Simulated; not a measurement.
# SiO2: lattice vibrations and screening, part 2 of 3

Aim: for SiO2, relax to small forces and stress, compute the phonons at Γ and, if it has a gap, its response to an electric field and read the electric field gradients at the nuclei.

DFT LDA, scalar-relativistic, plane waves, PAW. The steps go on from the part before.

## Step 3: Phonons at the zone centre

File input.yaml:

```yaml
crystal:
  lattice:
    - [8.2528130369, 0.0, 0.0]
    - [0.0, 4.3812231902, 2.4787337615]
    - [0.0, -4.3812231902, 2.4787337615]
  atoms:
    - { symbol: Si, position: [0.9373571452, 0.669001799, 0.3399606048] }
    - { symbol: Si, position: [0.4373571452, 0.3399606048, 0.669001799] }
    - { symbol: Si, position: [0.5626428548, 0.669001799, 0.3399606048] }
    - { symbol: Si, position: [0.0626428548, 0.3399606048, 0.669001799] }
    - { symbol: O, position: [0.0, 0.6037241697, 0.6037241697] }
    - { symbol: O, position: [0.5430912497, 0.0320757776, 0.4643017297] }
    - { symbol: O, position: [0.25, 0.2607943965, 0.575082432] }
    - { symbol: O, position: [0.4569087503, 0.4643017297, 0.0320757776] }
    - { symbol: O, position: [0.75, 0.575082432, 0.2607943965] }
    - { symbol: O, position: [0.0430912497, 0.4643017297, 0.0320757776] }
    - { symbol: O, position: [0.5, 0.6037241697, 0.6037241697] }
    - { symbol: O, position: [0.9569087503, 0.0320757776, 0.4643017297] }
basis:
  ecutwfc: 420
kpoints:
  mp_grid: { grid: [4, 6, 6] }
hamiltonian:
  xc: lda
scf:
  occupations: { method: fixed }
output:
  eigenvalues: true
phonons:
  method: dfpt
  dielectric: true
  rigid_motions: translations
```

Command:

```sh
> dft run input.yaml --threads 4 --pin off --max-ram 12288MiB --backend cpu --events-out ev --progress --plain --runs-dir out
```

The log of the run:

```text
Warning: RAYON_NUM_THREADS=4 ignored (pool sized by the plan → 4); use --threads N
Engine: dft, x86_64-unknown-linux-gnu
Pseudopotentials: kind: paw
Pseudopotential: Si, paw, valence charge 4, recommended cutoff 420 eV (normal), Si.paw
Pseudopotential: O, paw, valence charge 6, recommended cutoff 420 eV (normal), O.paw
Functional definition: SPW92
  exchange = slater_x
  correlation = pw_c
Crystal: 12 atoms, lattice volume = 179.249 Å³
Basis set: ecut = 420 eV, 3505 PW (Γ), exchange–correlation on 120×72×72 points (8 copies of the dense FFT grid, shifted against one another)
Bands: 44, of which v1, the nominal top of the filled ones, is band 32 counted from 1 (31 counted from 0)
Symmetry: 4 space group operations
k-points: 76 of 144 (irreducible under 1 space group operation, time reversal used)
Non-local potential: Si, projectors of the file, l = 0: 2, l = 1: 2, l = 2: 2
Non-local potential: O, projectors of the file, l = 0: 2, l = 1: 2, l = 2: 1
PAW form: soft (Blöchl's): semilocal exchange-correlation on the pseudo side does not see the compensation charge
PAW frozen core: Si, regenerated for the run's functional, and the local potential with it (the file was generated under x = pbe(κ = 0.804, μ = 0.2195149727645171), c = pbe(β = 0.06672455060314922))
PAW frozen core: O, regenerated for the run's functional, and the local potential with it (the file was generated under x = pbe(κ = 0.804, μ = 0.2195149727645171), c = pbe(β = 0.06672455060314922))
PAW one-centre angular grid: Si, 110 points (default); XC on 64 Gauss nodes
PAW one-centre angular grid: O, 110 points (default); XC on 64 Gauss nodes
Initial density: superposition of atomic densities (neutral atoms: chi_scale 0, normalization atom), corrected by the library's trained network
Initial wavefunctions: pseudopotential atomic-orbital guess
Functional: x = slater, c = lda
SCF iter   1: F=—  HF=-6890.800437 eV  |F-HF|=—  |Δ(HF+E_count)|=         —  Δρ=1.18e-2  dr2=2.24e-1  ethr=1.77e-3  ⟨swp⟩=4.7  Hψ=14372  notcnv=0  defer=697
preconditioner: auto → Resta (q_TF=auto, 2.298 Å⁻¹)  ε∞=2.8  [insulator: Δε(μ)=5.463 eV  Ē_g=16.356 eV  n_scr=36 (ndim 8)  ℏωp=22.2 eV  f_vac=0.255  ε∞_Penn≈2.8]
SCF iter   2: F=—  HF=-6890.737354 eV  |F-HF|=—  |Δ(HF+E_count)|=   6.31e-2  Δρ=3.24e-3  dr2=5.94e-3  ethr=3.49e-4  ⟨swp⟩=2.1  Hψ=5906  notcnv=0  defer=757
SCF iter   3: F=—  HF=-6890.735707 eV  |F-HF|=—  |Δ(HF+E_count)|=   1.65e-3  Δρ=1.43e-3  dr2=2.01e-3  ethr=9.28e-6  ⟨swp⟩=2.7  Hψ=5239  notcnv=0  defer=760
SCF iter   4: F=—  HF=-6890.735221 eV  |F-HF|=—  |Δ(HF+E_count)|=   4.86e-4  Δρ=5.80e-4  dr2=3.62e-4  ethr=3.15e-6  ⟨swp⟩=1.0  Hψ=2974  notcnv=0  defer=757
SCF iter   5: F=—  HF=-6890.735133 eV  |F-HF|=—  |Δ(HF+E_count)|=   8.81e-5  Δρ=1.43e-4  dr2=2.68e-5  ethr=5.66e-7  ⟨swp⟩=2.0  Hψ=4682  notcnv=0  defer=742
SCF iter   6: F=—  HF=-6890.735126 eV  |F-HF|=—  |Δ(HF+E_count)|=   6.99e-6  Δρ=1.63e-5  dr2=6.61e-7  ethr=4.18e-8  ⟨swp⟩=2.0  Hψ=4479  notcnv=0  defer=516
SCF iter   7: F=—  HF=-6890.735032 eV  |F-HF|=—  |Δ(HF+E_count)|=   9.41e-5  Δρ=3.14e-6  dr2=2.54e-8  ethr=1.03e-9  ⟨swp⟩=2.1  Hψ=4721  notcnv=0  defer=440
SCF iter   8: F=—  HF=-6890.735032 eV  |F-HF|=—  |Δ(HF+E_count)|=   7.53e-8  Δρ=6.72e-7  dr2=1.31e-9  ethr=3.98e-11  ⟨swp⟩=2.0  Hψ=4230  notcnv=0  defer=440
SCF iter   9: F=—  HF=-6890.735032 eV  |F-HF|=—  |Δ(HF+E_count)|=   4.35e-9  Δρ=3.79e-7  dr2=2.10e-10  ethr=1.00e-12  ⟨swp⟩=18.0  Hψ=26280  notcnv=0
SCF iter  10: F=-6890.735032 eV  HF=-6890.735032 eV  |F-HF|=5.00e-11  |Δ(HF+E_count)|=  5.46e-11  Δρ=2.45e-7  dr2=8.25e-11  ethr=1.00e-12  ⟨swp⟩=7.0  Hψ=16437  notcnv=0
SCF 1 converged in 10 iterations: F = -6890.735032 eV  dr2 = 8.25e-11
NSCF: frozen V_eff on 2 k-points
DFPT response loops at Γ: preconditioner auto → none (the input reference at scf.mixing.eps_inf says where Resta's filter doesn't serve); β = 0.50; Broyden in place of MSR1
SCF converged after 10 iterations
Free energy (F): -6890.735032 eV
Harris-Foulkes:  -6890.735032 eV  (|F-HF|=5.00e-11)
Internal energy: -6890.735032 eV  (E = F + TS)
E sigma→0 (E₀):  -6890.735032 eV
Fermi energy:    0.566249 eV
--- Per-component energies (eV) ---
  E_band       = -396.212005
  E_kinetic    = 1603.279198
  E_local      = -4743.656219  (includes V_loc(G=0)·N_el)
  E_nonlocal   = 502.616615
  E_hartree    = 1749.842172
  E_xc         = -802.986353
  E_vxc        = -939.654159  (∫ρ·V_xc dr)
  E_paw        = -3132.631409  (= ΣΔE_a)
  E_vpaw       = -318.503134  (= ΣTr[D̂ρ^β])
  E_aug_tail   = 0.021309  (compensation charges beyond the density's cutoff)
  E_ewald      = -2068.333039
  E_core_change = 1.112695  (= ΣΔE_core)
  E_smearing   = -0.000000  (= −TS)
  E_closure    = -0.000000  (closes the sum)
  Σ components = -6890.735032   (vs F -6890.735032, Δ=0.00e0)
--- Band table (eV; the first three rows and the last of 76) ---
  k-point 0: bands = ["-18.5441", "-18.0896", "-17.0596", "-16.3857", "-16.3796", "-16.3444", "-16.3200", "-16.3188", "-8.8516", "-7.7900", "-5.6252", "-5.1859", "-5.0690", "-4.9674", "-4.7941", "-4.6424", "-2.4616", "-2.2511", "-1.8340", "-1.6965", "-1.4411", "-1.2205", "-1.1932", "-1.1439", "-1.1405", "-1.0920", "-0.2597", "-0.1609", "-0.1224", "0.2344", "0.4550", "0.5662", "6.1939", "8.5876", "9.0394", "9.4314", "9.6145", "10.6026", "10.7195", "10.9747", "11.0782", "11.2790", "12.0609", "12.1095"]
  k-point 1: bands = ["-18.4674", "-18.0067", "-17.1560", "-16.4729", "-16.3930", "-16.3848", "-16.3318", "-16.3288", "-8.6543", "-7.6051", "-5.8831", "-5.2550", "-5.0290", "-4.9288", "-4.6830", "-4.5377", "-2.4989", "-2.2830", "-1.8452", "-1.7529", "-1.4679", "-1.4245", "-1.2621", "-1.1377", "-1.0810", "-0.9341", "-0.4579", "-0.1694", "-0.1296", "0.2289", "0.3708", "0.5278", "6.5721", "8.8915", "9.1481", "9.5093", "9.7668", "10.5095", "10.5508", "10.6610", "11.3163", "11.4402", "11.8858", "11.9905"]
  k-point 2: bands = ["-18.2629", "-17.7843", "-17.4074", "-16.7930", "-16.4000", "-16.3931", "-16.3491", "-16.3444", "-8.1686", "-7.1596", "-6.4092", "-5.4985", "-4.9253", "-4.8104", "-4.4864", "-4.3897", "-2.5716", "-2.3280", "-1.9690", "-1.9113", "-1.8208", "-1.3900", "-1.3568", "-1.0746", "-0.9266", "-0.7933", "-0.6278", "-0.2847", "-0.1512", "0.1593", "0.1641", "0.4505", "7.5035", "9.3862", "9.5582", "9.6133", "9.9340", "10.2303", "10.5400", "10.5525", "11.0070", "11.2314", "11.7881", "11.8252"]
  k-point 75: bands = ["-17.9394", "-17.9394", "-17.2171", "-17.2171", "-16.3871", "-16.3871", "-16.3832", "-16.3832", "-7.4971", "-7.4971", "-5.8811", "-5.8811", "-4.6902", "-4.6902", "-4.5799", "-4.5799", "-2.3307", "-2.3307", "-1.8544", "-1.8544", "-1.8050", "-1.8050", "-1.3976", "-1.3976", "-1.1687", "-1.1687", "-0.4890", "-0.4890", "0.0143", "0.0143", "0.2726", "0.2726", "8.8693", "8.8693", "9.1575", "9.1575", "10.0873", "10.0873", "10.8475", "10.8475", "11.2279", "11.2279", "12.0376", "12.0376"]
--- Phonons (Γ-DFPT): 12 representative perturbations + reference, on 76 of 144 k-points (Σ response iterations 48) ---
  k mesh reduced under 1 symmetry operation, with k and −k counted as one. Each operation leaves every solved perturbation unchanged. A smaller set is not considered because the run solves the response to a homogeneous field
  ASR residual: 3.495e-4 → 0.000e0 eV/Å²; symmetrization residual: 4.915e-6 eV/Å²
  ASR residual per site (eV/Å²): 9.55e-6 9.55e-6 9.55e-6 9.55e-6 2.82e-5 1.59e-4 3.50e-4 1.59e-4 3.50e-4 1.59e-4 2.82e-5 1.59e-4
  Γ frequencies (cm⁻¹): 0.00 0.00 0.00 30.43 58.83 88.96 122.71 198.74 272.96 276.05 290.05 317.75 321.06 360.27 375.19 409.08 410.33 428.32 436.28 440.63 455.73 486.91 716.93 770.62 771.08 777.12 781.26 803.53 1081.47 1083.56 1093.48 1094.35 1096.49 1129.00 1180.66 1205.94
  ε∞ (high-frequency dielectric tensor):
        2.233858     0.000000     0.000000
        0.000000     2.228502     0.000000
        0.000000     0.000000     2.224630
  ε⁰ (static dielectric tensor: ions relaxed, cell fixed):
        3.959505    -0.000000    -0.000000
       -0.000000     3.968112     0.000000
       -0.000000     0.000000     3.834341
  ε⁰ − ε∞ (ionic part):
        1.725647    -0.000000    -0.000000
       -0.000000     1.739610     0.000000
       -0.000000     0.000000     1.609710
  softest optical mode at Γ: 30.43 cm⁻¹; the repairs (sum rule, projections) moved no ω² at Γ by more than (3.03 cm⁻¹)²
  Born effective charges Z* (e; rows j = field, columns β = displacement):
    site 0:
         3.35200    0.02365    0.27821
         0.00321    3.33039   -0.20984
        -0.28213    0.26333    3.30431
    site 1:
         3.35200   -0.02365    0.27821
        -0.00321    3.33039    0.20984
        -0.28213   -0.26333    3.30431
    site 2:
         3.35200   -0.02365   -0.27821
        -0.00321    3.33039   -0.20984
         0.28213    0.26333    3.30431
    site 3:
         3.35200    0.02365   -0.27821
         0.00321    3.33039    0.20984
         0.28213   -0.26333    3.30431
    site 4:
        -1.22021    0.58923    0.00000
         0.57771   -2.68860    0.00000
         0.00000    0.00000   -1.07388
    site 5:
        -1.26558    0.28601    0.51248
         0.27507   -1.47829   -0.73371
         0.50901   -0.75574   -2.23938
    site 6:
        -2.95263   -0.00000    0.00000
         0.00000   -1.01561   -0.03564
         0.00000    0.03168   -1.05600
    site 7:
        -1.26558    0.28601   -0.51248
         0.27507   -1.47829    0.73371
        -0.50901    0.75574   -2.23938
    site 8:
        -2.95263    0.00000   -0.00000
         0.00000   -1.01561    0.03564
         0.00000   -0.03168   -1.05600
    site 9:
        -1.26558   -0.28601    0.51248
        -0.27507   -1.47829    0.73371
         0.50901    0.75574   -2.23938
    site 10:
        -1.22021   -0.58923    0.00000
        -0.57771   -2.68860    0.00000
         0.00000    0.00000   -1.07388
    site 11:
        -1.26558   -0.28601   -0.51248
        -0.27507   -1.47829   -0.73371
        -0.50901   -0.75574   -2.23938
  Z* charge neutrality: 8.462e-6 e pre-enforcement
  k-mesh period / interband length: 30.2 Å / 1.01 Å = 30.04 at k = (0.0000, 0.0000, 0.0000), direct gap 5.628 eV — 14 or more, which is no proof of convergence
  optical modes at Γ without the LO–TO term, one row a degenerate level:
      ω (cm⁻¹)  modes    IR ((D/Å)²/amu)
         30.43      1             0.0000
         58.83      1             0.0210
         88.96      1             0.0464
        122.71      1             0.0972
        198.74      1             0.0000
        272.96      1             0.3874
        276.05      1             0.0789
        290.05      1             0.0641
        317.75      1             0.0306
        321.06      1             0.0000
        360.27      1             0.0448
        375.19      1             0.0179
        409.08      1             3.0555
        410.33      1             0.9103
        428.32      1             0.0000
        436.28      1            16.1648
        440.63      1            12.4829
        455.73      1            12.7956
        486.91      1             0.0000
        716.93      1             0.2664
        770.62      1             0.0000
        771.08      1             0.7400
        777.12      1             3.4306
        781.26      1             4.6795
        803.53      1             2.1734
       1081.47      1             0.8969
       1083.56      1            58.6538
       1093.48      1            57.9158
       1094.35      1             0.0000
       1096.49      1            56.9847
       1129.00      1             0.9725
       1180.66      1             0.0784
       1205.94      1             0.0000
  optical modes at Γ + LO–TO along q̂ = [1.0000, 0.0000, 0.0000]:
      ω (cm⁻¹)  modes    IR ((D/Å)²/amu)
         30.43      1             0.0000
         59.37      1             0.0069
         88.96      1             0.0464
        122.71      1             0.0972
        198.74      1             0.0000
        272.96      1             0.3874
        276.05      1             0.0789
        290.33      1             0.0142
        317.75      1             0.0306
        321.06      1             0.0000
        360.27      1             0.0448
        375.19      1             0.0179
        410.33      1             0.9103
        413.74      1             0.1523
        428.32      1             0.0000
        436.28      1            16.1648
        455.73      1            12.7956
        486.91      1             0.0000
        500.08      1             7.7733
        716.93      1             0.2664
        770.62      1             0.0000
        771.08      1             0.7400
        781.26      1             4.6795
        785.75      1             1.8403
        803.53      1             2.1734
       1081.64      1             0.0053
       1083.56      1            58.6538
       1094.35      1             0.0000
       1096.49      1            56.9847
       1128.27      1             0.0960
       1180.66      1             0.0784
       1205.94      1             0.0000
       1242.36      1            68.9510
  optical modes at Γ + LO–TO along q̂ = [0.0000, 1.0000, 0.0000]:
      ω (cm⁻¹)  modes    IR ((D/Å)²/amu)
         30.43      1             0.0000
         58.83      1             0.0210
         89.74      1             0.0148
        122.71      1             0.0972
        198.74      1             0.0000
        272.96      1             0.3874
        276.42      1             0.0184
        290.05      1             0.0641
        317.75      1             0.0306
        321.06      1             0.0000
        360.39      1             0.0059
        375.23      1             0.0019
        409.08      1             3.0555
        410.33      1             0.9103
        428.32      1             0.0000
        440.63      1            12.4829
        455.73      1            12.7956
        486.91      1             0.0000
        503.36      1             8.4239
        717.70      1             0.1582
        770.62      1             0.0000
        771.08      1             0.7400
        777.12      1             3.4306
        781.26      1             4.6795
        808.65      1             1.0912
       1081.47      1             0.8969
       1093.48      1            57.9158
       1094.35      1             0.0000
       1096.49      1            56.9847
       1129.00      1             0.9725
       1180.31      1             0.2877
       1205.94      1             0.0000
       1231.25      1            67.5228
  optical modes at Γ + LO–TO along q̂ = [0.0000, 0.0000, 1.0000]:
      ω (cm⁻¹)  modes    IR ((D/Å)²/amu)
         30.43      1             0.0000
         58.83      1             0.0210
         88.96      1             0.0464
        123.93      1             0.0325
        198.74      1             0.0000
        274.96      1             0.1077
        276.05      1             0.0789
        290.05      1             0.0641
        317.88      1             0.0079
        321.06      1             0.0000
        360.27      1             0.0448
        375.19      1             0.0179
        409.08      1             3.0555
        412.21      1             0.0898
        428.32      1             0.0000
        436.28      1            16.1648
        440.63      1            12.4829
        486.91      1             0.0000
        508.77      1             6.8227
        716.93      1             0.2664
        770.62      1             0.0000
        771.92      1             0.0764
        777.12      1             3.4306
        794.02      1             2.8159
        803.53      1             2.1734
       1081.47      1             0.8969
       1083.56      1            58.6538
       1093.48      1            57.9158
       1094.35      1             0.0000
       1129.00      1             0.9725
       1180.66      1             0.0784
       1205.94      1             0.0000
       1239.57      1            66.6723
```

Wall time 4.8 min (4 threads of Intel Xeon Platinum 8259CL at 2.50GHz (Skylake/Cascade Lake), shared host); peak memory 2.5 GiB.

Optical levels at the zone centre, without the three acoustic modes and without the macroscopic field of LO modes (i: imaginary):

```csv
cm⁻¹,modes,IR intensity ((D/Å)²/amu)
30,1,0.00
59,1,0.02
89,1,0.05
123,1,0.10
199,1,0.00
273,1,0.39
276,1,0.08
290,1,0.06
318,1,0.03
321,1,0.00
360,1,0.04
375,1,0.02
409,1,3.06
410,1,0.91
428,1,0.00
436,1,16.16
441,1,12.48
456,1,12.80
487,1,0.00
717,1,0.27
771,1,0.00
771,1,0.74
777,1,3.43
781,1,4.68
804,1,2.17
1081,1,0.90
1084,1,58.65
1093,1,57.92
1094,1,0.00
1096,1,56.98
1129,1,0.97
1181,1,0.08
1206,1,0.00
```

Diagonal Born charges in e, distinct sites:

```csv
atom,Z*xx,Z*yy,Z*zz,mean
Si1,3.35,3.33,3.30,3.33
O5,-1.22,-2.69,-1.07,-1.66
O6,-1.27,-1.48,-2.24,-1.66
O7,-2.95,-1.02,-1.06,-1.67
```

Each polar mode adds Δε = (4.92064×10⁷/V)·S/ν² along y (S its oscillator strength in e²/amu, ν in cm⁻¹, V = 179.25 Å³):

```csv
ν (cm⁻¹),S_yy,Δε
89.0,0.0020,0.07
276.1,0.0034,0.01
360.3,0.0019,0.00
375.2,0.0008,0.00
436.3,0.7007,1.01
716.9,0.0115,0.01
803.5,0.0942,0.04
1083.6,2.5423,0.59
1180.7,0.0034,0.00
```

The sum is 1.74; with ε∞,yy = 2.23 that makes 3.97, and the run's static tensor has 3.97.

(Continued in part 3 of 3.)
